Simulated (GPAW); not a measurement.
AlFe3B:

```
Fe Al B
1.0
     3.82232    0.00000    0.00000
     0.00000    3.82232    0.00000
     0.00000    0.00000    3.82232
Fe Al B
3 1 1
Direct
  0.00000 0.00000 0.50000
  0.00000 0.50000 0.00000
  0.50000 0.00000 0.00000
  0.50000 0.50000 0.50000
  0.00000 0.00000 0.00000
```

The cell comes from a database or a generator and needn't be the stable form of this composition.

* Program: GPAW 26.7.0
* Task: relaxation of cell and atoms
* Functional: PBEsol
* Dispersion: D3(BJ)
* Potentials or basis: PAW data sets generated in the run's folder for this functional
* Cutoff: 800 eV
* Basis: pw
* k mesh: 6 × 6 × 6
* Occupations: fermi-dirac, width 0.05 eV
* Spin: collinear spin, ferromagnetic start
* Starting moments: [3.0, 3.0, 3.0, 0.0, 0.0] μB

At the start: pressure -9.9 GPa; volume 11.17 Å³/atom.

Task: Where does the relaxation end?

Result: Over 4 steps the energy falls by 15.9 meV/atom and the volume is 10.62 Å³/atom (-4.9 %); space group Pm-3m (No. 221, to 0.05 Å); moment 4.00 μB per cell.

Step by step:
```tsv
step	energy change (eV)	largest force (eV/Å)	pressure (GPa)	volume (Å³)
1	0.0000	0.0000	-9.91	55.84
2	-0.0183	0.0000	-8.85	55.52
3	-0.0787	0.0000	0.56	52.96
4	-0.0796	0.0000	-0.02	53.10
```

Final structure:
```xyz
5
Lattice="3.7587 0.0000 0.0000 0.0000 3.7587 0.0000 0.0000 0.0000 3.7587" Properties=species:S:1:pos:R:3 pbc="T T T"
Fe    0.0000    0.0000    1.8793
Fe    0.0000    1.8793    0.0000
Fe    1.8793    0.0000    0.0000
Al    1.8793    1.8793    1.8793
B     0.0000    0.0000    0.0000
```

Caveat: each step starts from the last one's moments, so a moment once lost doesn't come back; the real-space grid changes only in steps as the cell moves; pairwise dispersion overbinds metals, which lowers pressure and volume.

Run time: the PBEsol+D3(BJ) cell relaxation behind this (5 atoms in its input) took 4.7 min of wall time on one thread of Intel Xeon Platinum 8259CL (Skylake/Cascade Lake). The host was shared, so the time is rough.
